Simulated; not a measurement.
# CO on a TiAl(101) slab cut from the P4/mmm phase: a line through a two-coordinate scan

Aim: follow the energy of CO on a TiAl(101) slab cut from the P4/mmm phase (12 atoms of substrate and one adsorbate in a 2 × 1 cell) along one coordinate, height of the CO axis above the plane of Al11, with the other held at distance C13-O14 = 1.552 Å.

Computed with an electronic-structure code (DFT PBE, scalar-relativistic, plane waves, PAW, unless a step's input says otherwise).

12 further runs of the same task are left out: 1 that didn't finish, 11 set aside as unsound or not needed.

## (1) Starting point

Symmetry: P1, No. 1, triclinic system. The conventional cell has a = 4.958 Å, b = 5.644 Å, c = 22.687 Å, α = 90.00°, β = 90.00°, γ = 90.00°. Around Ti (site symmetry 1) lie 3 Ti at 2.78 to 2.82 Å and 6 Al at 2.84 to 2.85 Å. Al (site symmetry 1) is surrounded by 3 Al at 2.77 to 2.82 Å and 6 Ti at 2.85 to 2.86 Å. Ti (site symmetry 1) is surrounded by 4 Ti at 2.74 to 2.82 Å and 8 Al at 2.84 to 2.91 Å. Around Al (site symmetry 1) lie 4 Al at 2.77 to 2.87 Å and 8 Ti at 2.80 to 2.86 Å. Only part of the 14 independent sites is listed.

As a file:

```
Ti Al C O
1.0
     5.64418    0.00000    0.00000
     0.00000    4.95825    0.00000
     0.00000    0.00000   22.68732
Ti Al C O
6 6 1 1
Cartesian
  0.0000 1.6063 4.0000
  2.8221 1.6063 4.0000
  0.0000 3.1619 6.3057
  2.8221 3.1619 6.3057
  0.0000 4.7578 8.5307
  2.8221 4.7578 8.5307
  1.4110 4.0854 4.0000
  4.2331 4.0854 4.0000
  1.4110 0.6952 6.2849
  4.2331 0.6952 6.2849
  1.4110 2.2640 8.6873
  4.2331 2.2640 8.6873
  -0.7760 3.0953 9.8073
  0.7760 3.0953 9.8073
```

This is the geometry of the first run shown, built on a cell relaxed beforehand with the same method.

## (2) The scan

Atoms count from 1 in the order of the input.

CO lies flat over one site of a rigid substrate while its bond length and height are varied.

The axes are (1) distance C13-O14: 8 values from 1.040 to 2.955 Å; (2) height of the CO axis above the plane of Al11: 8 values from 0.80 to 3.60 Å.

Nothing else is relaxed. Points are written as (first, second).

## (3) Grid point (1.552 Å, 1.12 Å)

A dipole layer in the vacuum cancels the field that periodic copies would set up if the slab's two faces differ.

input.yaml

```yaml
crystal:
  lattice:
    - [5.6441828185, 0.0, 0.0]
    - [0.0, 4.9582470464, 0.0]
    - [0.0, 0.0, 22.6873158495]
  atoms:
    - { symbol: Ti, position: [0.0, 0.3239558521, 0.176309971] }
    - { symbol: Ti, position: [0.5, 0.3239558521, 0.176309971] }
    - { symbol: Al, position: [0.25, 0.8239558521, 0.176309971] }
    - { symbol: Al, position: [0.75, 0.8239558521, 0.176309971] }
    - { symbol: Ti, position: [0.0, 0.6377058009, 0.2779398644] }
    - { symbol: Ti, position: [0.5, 0.6377058009, 0.2779398644] }
    - { symbol: Al, position: [0.25, 0.140217807, 0.2770225359] }
    - { symbol: Al, position: [0.75, 0.140217807, 0.2770225359] }
    - { symbol: Ti, position: [0.0, 0.9595688062, 0.3760110225] }
    - { symbol: Ti, position: [0.5, 0.9595688062, 0.3760110225] }
    - { symbol: Al, position: [0.25, 0.4566105095, 0.3829151014] }
    - { symbol: Al, position: [0.75, 0.4566105095, 0.3829151014] }
    - { symbol: C, position: [-0.1374866876, 0.624263275, 0.4322818933] }
    - { symbol: O, position: [0.1374866876, 0.624263275, 0.4322818933] }
basis:
  ecutwfc: 420
kpoints:
  mp_grid: { grid: [5, 6, 1] }
hamiltonian:
  xc: pbe
scf:
  occupations: { method: gaussian, width: 0.1 }
output:
  forces: true
  eigenvalues: true
efield:
  axis: 3
  dipole_correction: true
  ramp_width: 0.04
```

The run is started by

```sh
$ dft run input.yaml --threads 4 --pin off --max-ram 12288MiB --backend cpu --events-out ev --progress --plain --runs-dir out
```

Standard output, shortened:

```text
Warning: RAYON_NUM_THREADS=4 ignored (pool sized by the plan → 4); use --threads N
[...]
Pseudopotentials: kind: paw
Pseudopotential: Ti, paw, valence charge 12, recommended cutoff 420 eV (normal), Ti.paw
Pseudopotential: Al, paw, valence charge 3, recommended cutoff 420 eV (normal), Al.paw
Pseudopotential: C, paw, valence charge 4, recommended cutoff 420 eV (normal), C.paw
Pseudopotential: O, paw, valence charge 6, recommended cutoff 420 eV (normal), O.paw
Functional definition: PBE
[...]
Crystal: 14 atoms, lattice volume = 634.910 Å³
Basis set: ecut = 420 eV, 12453 PW (Γ), exchange–correlation on 80×72×320 points (8 copies of the dense FFT grid, shifted against one another)
Bands: 64, of which v1, the nominal top of the filled ones, is band 50 counted from 1 (49 counted from 0)
Symmetry: 1 space group operations
Space group: P1 (ITA 1), of the structure as read, at distance tolerance 8.6e-5 Å
k-points: 16 of 30 (time reversal used)
[...]
SCF iter   1: F=—  HF=-19034.487550 eV  |F-HF|=—  |Δ(HF+E_count)|=         —  Δρ=5.71e-3  dr2=4.60e-1  ethr=1.77e-3  p=-0.143 e·Å  D=-4.07e-2 V/Å  ΔV_dip=0.92 eV  dr2_dipole=1.92e-2  V_vac-E_F(+/−)=5.22/4.30 eV  ⟨swp⟩=7.5  Hψ=4905  notcnv=0
[...]
SCF iter   9: F=-19034.467197 eV  HF=-19034.467197 eV  |F-HF|=1.63e-7  |Δ(HF+E_count)|=   6.16e-7  Δρ=2.51e-6  dr2=5.04e-8  ethr=1.00e-10  p=-0.156 e·Å  D=-4.46e-2 V/Å  ΔV_dip=1.01 eV  dr2_dipole=2.99e-12  V_vac-E_F(+/−)=5.20/4.19 eV  ⟨swp⟩=15.4  Hψ=4906  notcnv=0
[...]
SCF converged after 9 iterations
Free energy (F): -19034.467197 eV
[...]
E sigma→0 (E₀):  -19034.426391 eV
Entropy (-TS):   -0.081614 eV (-5.830 meV/atom)
Fermi energy:    0.474317 eV
Dipole field:    D = -0.044569 V/Å  (p = -0.156381 e·Å, saw-weighted, corrected)
Work function:   Φ+ = 5.2000 eV   Φ− = 4.1888 eV
Levels:          The Fermi level and band energies are counted from a zero that moves with the ramp; work functions are not
[...]
--- Forces (eV/Å), atoms counted from 1 ---
  atom   1  Ti    -0.03535129    -0.01642782     0.35378960
  atom   2  Ti     0.01441897     0.04701959     0.23421896
  atom   3  Al     0.03582518     0.05437820    -0.24386662
  atom   4  Al    -0.03652000     0.02926336    -0.27082584
  atom   5  Ti    -0.02254885    -0.11075089    -0.41706815
  atom   6  Ti    -0.23512505     0.00496665     0.19065466
  atom   7  Al     0.02081421    -0.00526705    -0.06489368
  atom   8  Al    -0.03406962    -0.01233518    -0.04504437
[...]
--- Band table (eV; the first three rows and the last of 16) ---
[...]
```

Wall time 17 s (4 threads of Arm Neoverse V1, shared host); peak memory 1.4 GiB.

Read from this run: work function 5.20 eV (top face), 4.19 eV (bottom face); dipole along +c -0.156 e·Å per cell.

## (4) Grid point (1.552 Å, 1.44 Å)

Changes to input.yaml since step 3:

```diff
@@ -18,4 +18,4 @@
     - { symbol: Al, position: [0.75, 0.4566105095, 0.3829151014] }
-    - { symbol: C, position: [-0.1374866876, 0.624263275, 0.4322818933] }
-    - { symbol: O, position: [0.1374866876, 0.624263275, 0.4322818933] }
+    - { symbol: C, position: [-0.1374866876, 0.624263275, 0.446386691] }
+    - { symbol: O, position: [0.1374866876, 0.624263275, 0.446386691] }
 basis:
```

The run is started by

```sh
$ dft run input.yaml --threads 4 --pin off --max-ram 12288MiB --backend cpu --events-out ev --progress --plain --runs-dir out
```

Standard output, shortened:

```text
[...]
SCF converged after 10 iterations
Free energy (F): -19037.110381 eV
[...]
E sigma→0 (E₀):  -19037.069387 eV
Entropy (-TS):   -0.081986 eV (-5.856 meV/atom)
Fermi energy:    0.297527 eV
Dipole field:    D = -0.067429 V/Å  (p = -0.236591 e·Å, saw-weighted, corrected)
Work function:   Φ+ = 5.7186 eV   Φ− = 4.1888 eV
Levels:          The Fermi level and band energies are counted from a zero that moves with the ramp; work functions are not
[...]
--- Forces (eV/Å), atoms counted from 1 ---
  atom   1  Ti    -0.04527167    -0.03054566     0.30815845
  atom   2  Ti     0.01516418     0.03891242     0.20114270
  atom   3  Al     0.03641673     0.05184125    -0.22533483
  atom   4  Al    -0.04582075     0.03298146    -0.26879863
  atom   5  Ti     0.03119535    -0.12933744    -0.16486384
  atom   6  Ti    -0.14622692    -0.03565599     0.25509908
  atom   7  Al     0.00284299    -0.06028119    -0.07737171
  atom   8  Al    -0.03356371    -0.00934118    -0.02197990
[...]
--- Band table (eV; the first three rows and the last of 16) ---
[...]
```

Run time: 18 s. Hardware: 4 threads of Arm Neoverse V1, shared host; peak memory 1.4 GiB.

Read from this run: work function 5.72 eV (top face), 4.19 eV (bottom face); dipole along +c -0.237 e·Å per cell.

## (5) The run at (1.552 Å, 1.76 Å)

Changes to input.yaml since step 4:

```diff
@@ -18,4 +18,4 @@
     - { symbol: Al, position: [0.75, 0.4566105095, 0.3829151014] }
-    - { symbol: C, position: [-0.1374866876, 0.624263275, 0.446386691] }
-    - { symbol: O, position: [0.1374866876, 0.624263275, 0.446386691] }
+    - { symbol: C, position: [-0.1374866876, 0.624263275, 0.4604914887] }
+    - { symbol: O, position: [0.1374866876, 0.624263275, 0.4604914887] }
 basis:
```

The run is started by

```sh
$ dft run input.yaml --threads 4 --pin off --max-ram 12288MiB --backend cpu --events-out ev --progress --plain --runs-dir out
```

Standard output, shortened:

```text
Warning: RAYON_NUM_THREADS=4 ignored (pool sized by the plan → 4); use --threads N
[...]
[... 6 set-up lines as earlier in the session ...]
[...]
Crystal: 14 atoms, lattice volume = 634.910 Å³
Basis set: ecut = 420 eV, 12453 PW (Γ), exchange–correlation on 80×72×320 points (8 copies of the dense FFT grid, shifted against one another)
Bands: 64, of which v1, the nominal top of the filled ones, is band 50 counted from 1 (49 counted from 0)
[... 2 set-up lines as earlier in the session ...]
[...]
SCF converged after 9 iterations
Free energy (F): -19036.955868 eV
[...]
E sigma→0 (E₀):  -19036.915238 eV
Entropy (-TS):   -0.081260 eV (-5.804 meV/atom)
Fermi energy:    0.217172 eV
Dipole field:    D = -0.078841 V/Å  (p = -0.276634 e·Å, saw-weighted, corrected)
Work function:   Φ+ = 5.9747 eV   Φ− = 4.1860 eV
Levels:          The Fermi level and band energies are counted from a zero that moves with the ramp; work functions are not
[...]
--- Forces (eV/Å), atoms counted from 1 ---
  atom   1  Ti    -0.04429354    -0.03060727     0.27355905
  atom   2  Ti     0.01802345     0.01162518     0.18471508
  atom   3  Al     0.01811702     0.04490925    -0.22275039
  atom   4  Al    -0.03452763     0.02574175    -0.27638921
  atom   5  Ti     0.08622302    -0.15068453     0.05767578
  atom   6  Ti    -0.10451108    -0.07864467     0.24037401
  atom   7  Al    -0.00052130    -0.04725192    -0.09363486
  atom   8  Al    -0.03818873     0.00308518    -0.00517596
[...]
--- Band table (eV; the first three rows and the last of 16) ---
[...]
```

Wall time 18 s (4 threads of Arm Neoverse V1, shared host); peak memory 1.4 GiB.

From the log: work function 5.97 eV (top face), 4.19 eV (bottom face); dipole along +c -0.277 e·Å per cell.

## (6) Point (1.552 Å, 2.60 Å)

Changes to input.yaml since step 5:

```diff
@@ -18,4 +18,4 @@
     - { symbol: Al, position: [0.75, 0.4566105095, 0.3829151014] }
-    - { symbol: C, position: [-0.1374866876, 0.624263275, 0.4604914887] }
-    - { symbol: O, position: [0.1374866876, 0.624263275, 0.4604914887] }
+    - { symbol: C, position: [-0.1374866876, 0.624263275, 0.4975165826] }
+    - { symbol: O, position: [0.1374866876, 0.624263275, 0.4975165826] }
 basis:
```

The run is started by

```sh
$ dft run input.yaml --threads 4 --pin off --max-ram 12288MiB --backend cpu --events-out ev --progress --plain --runs-dir out
```

Standard output, shortened:

```text
Warning: RAYON_NUM_THREADS=4 ignored (pool sized by the plan → 4); use --threads N
[...]
[... 6 set-up lines as earlier in the session ...]
[...]
Crystal: 14 atoms, lattice volume = 634.910 Å³
Basis set: ecut = 420 eV, 12453 PW (Γ), exchange–correlation on 80×72×320 points (8 copies of the dense FFT grid, shifted against one another)
Bands: 64, of which v1, the nominal top of the filled ones, is band 50 counted from 1 (49 counted from 0)
[... 2 set-up lines as earlier in the session ...]
[...]
SCF converged after 9 iterations
Free energy (F): -19035.208174 eV
[...]
E sigma→0 (E₀):  -19035.170023 eV
Entropy (-TS):   -0.076301 eV (-5.450 meV/atom)
Fermi energy:    0.266364 eV
Dipole field:    D = -0.074308 V/Å  (p = -0.260727 e·Å, saw-weighted, corrected)
Work function:   Φ+ = 5.8720 eV   Φ− = 4.1861 eV
Levels:          The Fermi level and band energies are counted from a zero that moves with the ramp; work functions are not
[...]
--- Forces (eV/Å), atoms counted from 1 ---
  atom   1  Ti     0.00008204     0.00867892     0.26814719
  atom   2  Ti     0.00157176    -0.05359490     0.22382275
  atom   3  Al    -0.00683726     0.00311989    -0.28436545
  atom   4  Al     0.00011743     0.01124238    -0.29341392
  atom   5  Ti     0.03278976    -0.11950086     0.14939959
  atom   6  Ti    -0.01173362    -0.04997956     0.06769130
  atom   7  Al     0.00414420     0.05756422    -0.00768403
  atom   8  Al    -0.00854353     0.04395473    -0.01000992
[...]
--- Band table (eV; the first three rows and the last of 16) ---
[...]
```

Run time: 17 s. Hardware: 4 threads of Arm Neoverse V1, shared host; peak memory 1.4 GiB.

This gives work function 5.87 eV (top face), 4.19 eV (bottom face); dipole along +c -0.261 e·Å per cell.

## (7) Point (1.552 Å, 3.00 Å)

Changes to input.yaml since step 6:

```diff
@@ -18,4 +18,4 @@
     - { symbol: Al, position: [0.75, 0.4566105095, 0.3829151014] }
-    - { symbol: C, position: [-0.1374866876, 0.624263275, 0.4975165826] }
-    - { symbol: O, position: [0.1374866876, 0.624263275, 0.4975165826] }
+    - { symbol: C, position: [-0.1374866876, 0.624263275, 0.5151475797] }
+    - { symbol: O, position: [0.1374866876, 0.624263275, 0.5151475797] }
 basis:
@@ -31,2 +31,6 @@
   eigenvalues: true
+  write_density: true
+  write_potential: true
+  elf: true
+  volumetric_format: npy
 efield:
```

The run is started by

```sh
$ dft run input.yaml --threads 4 --pin off --max-ram 12288MiB --backend cpu --events-out ev --progress --plain --runs-dir out
```

Standard output, shortened:

```text
[...]
WARN: The output density's exchange-correlation potential varies sharply where the density is thin. Do not read a vacuum level from v_tot or v_xc, or from such a field of the output density. On a cell that repeats whose density bears no net charge and no dipole along the vacuum's axis use [...]
SCF converged after 9 iterations
Free energy (F): -19034.840406 eV
[...]
E sigma→0 (E₀):  -19034.802842 eV
Entropy (-TS):   -0.075126 eV (-5.366 meV/atom)
Fermi energy:    0.322306 eV
Dipole field:    D = -0.067673 V/Å  (p = -0.237445 e·Å, saw-weighted, corrected)
Work function:   Φ+ = 5.7191 eV   Φ− = 4.1837 eV
Levels:          The Fermi level and band energies are counted from a zero that moves with the ramp; work functions are not
[...]
--- Forces (eV/Å), atoms counted from 1 ---
  atom   1  Ti     0.00350823     0.00330268     0.29543999
  atom   2  Ti    -0.00219774    -0.03743182     0.26386907
  atom   3  Al    -0.00339183     0.00331757    -0.30227690
  atom   4  Al     0.00031046     0.00975876    -0.30047411
  atom   5  Ti     0.01027225    -0.05650986     0.05424484
  atom   6  Ti     0.00661368    -0.02274060     0.03447003
  atom   7  Al    -0.00233088     0.04567795     0.00686381
  atom   8  Al     0.00127330     0.02974275    -0.00630374
[...]
--- Band table (eV; the first three rows and the last of 16) ---
[...]
```

Wall time 26 s (4 threads of Arm Neoverse V1, shared host); peak memory 1.5 GiB.

From the log: work function 5.72 eV (top face), 4.18 eV (bottom face); dipole along +c -0.237 e·Å per cell.

Density in a lattice plane of the grid's cell (edges 5.64 and 22.69 Å, at 0.624 of the third edge), which holds Ti and C and O.

Ten even steps from '0' (0.00 e/Å³) to '9' (5.20 e/Å³):
```
000000
000000
000000
000000
000000
000000
000000
000000
010000
180002
000000
000000
000000
900900
500500
000000
000000
000000
000000
000000
```
Columns run along the first of these edges and rows up along the second, over one cell in 6 and 20 even steps from the bottom left corner. Atoms in the plane (fractional): Ti at (0.00, 0.28), Ti at (0.50, 0.28), C at (0.86, 0.52), O at (0.14, 0.52).

ELF in the same plane.

Ten even steps from '0' (0.00) to '9' (0.90):
```
000000
000000
000000
000000
000000
000000
000000
000022
493099
785098
001123
688688
577677
611611
611611
677677
488488
255255
000000
000000
```
Columns run along the first of these edges and rows up along the second, over one cell in 6 and 20 even steps from the bottom left corner. Atoms in the plane (fractional): Ti at (0.00, 0.28), Ti at (0.50, 0.28), C at (0.86, 0.52), O at (0.14, 0.52).

Both are smooth fields of the valence electrons: close to the nuclei they are not physical.

Maxima of ELF outside the ion cores: 0.98 beside C, off the lines to its neighbours, 0.8 Å from C; 0.90 beside Al, off the lines to its neighbours, 1.2 Å from Al; 0.87 beside O, off the lines to its neighbours, 0.6 Å from O.

## (8) Grid point (1.552 Å, 3.60 Å)

Changes to input.yaml since step 7:

```diff
@@ -18,4 +18,4 @@
     - { symbol: Al, position: [0.75, 0.4566105095, 0.3829151014] }
-    - { symbol: C, position: [-0.1374866876, 0.624263275, 0.5151475797] }
-    - { symbol: O, position: [0.1374866876, 0.624263275, 0.5151475797] }
+    - { symbol: C, position: [-0.1374866876, 0.624263275, 0.5415940753] }
+    - { symbol: O, position: [0.1374866876, 0.624263275, 0.5415940753] }
 basis:
@@ -31,6 +31,2 @@
   eigenvalues: true
-  write_density: true
-  write_potential: true
-  elf: true
-  volumetric_format: npy
 efield:
```

The run is started by

```sh
$ dft run input.yaml --threads 4 --pin off --max-ram 12288MiB --backend cpu --events-out ev --progress --plain --runs-dir out
```

Standard output, shortened:

```text
[...]
SCF converged after 9 iterations
Free energy (F): -19034.597413 eV
[...]
E sigma→0 (E₀):  -19034.560599 eV
Entropy (-TS):   -0.073628 eV (-5.259 meV/atom)
Fermi energy:    0.413077 eV
Dipole field:    D = -0.056281 V/Å  (p = -0.197474 e·Å, saw-weighted, corrected)
Work function:   Φ+ = 5.4600 eV   Φ− = 4.1832 eV
Levels:          The Fermi level and band energies are counted from a zero that moves with the ramp; work functions are not
[...]
--- Forces (eV/Å), atoms counted from 1 ---
  atom   1  Ti     0.00247100    -0.00223557     0.30421256
  atom   2  Ti    -0.00214470    -0.01597118     0.29134880
  atom   3  Al    -0.00012425     0.00582479    -0.30429862
  atom   4  Al    -0.00069754     0.00594458    -0.30282280
  atom   5  Ti    -0.00031110    -0.01524047     0.00497240
  atom   6  Ti     0.00726717    -0.00846539     0.01064432
  atom   7  Al    -0.00263371     0.02207911     0.00770605
  atom   8  Al     0.00264835     0.01251982    -0.00306311
[...]
--- Band table (eV; the first three rows and the last of 16) ---
[...]
```

Run time: 18 s. Hardware: 4 threads of Arm Neoverse V1, shared host; peak memory 1.4 GiB.

From the log: work function 5.46 eV (top face), 4.18 eV (bottom face); dipole along +c -0.197 e·Å per cell.

## (9) What came out

```
height of the CO axis above the plane of Al11 (Å)  step  energy (eV)  slope (eV per Å)
                                             1.12     3         2.64             −16.5
                                             1.44     4         0.00              −2.2
                                             1.76     5         0.15               2.1
                                             2.08     –         0.93               2.4
                                             2.60     6         1.90               1.3
                                             3.00     7         2.27               0.6
                                             3.60     8         2.51               0.2
```

Energies count from the lowest point of the line. Rows without a step come from runs not printed here or follow by symmetry. Slopes come from the forces (and the stress, where the cell changes), not from differences of energies.

What this shows: Along the line the energy is lowest at 1.44 Å. The highest point computed, at 1.12 Å, lies 2.64 eV above the lowest. This is one cut through a surface in two coordinates; the map's lowest point lies off it. The runs have no spin polarisation; an open-shell atom or a torn bond's fragment regains its moment more than about 2.3 Å from its partners, so points where that holds lie too high, by up to some tenths of an eV; an intact closed-shell molecule is not affected. Spin polarisation is off in the runs that give these values; a magnetic solution could lie lower. Where forces pass 15 eV/Å atoms stand far too close, the PAW spheres overlap strongly and those numbers are rough.
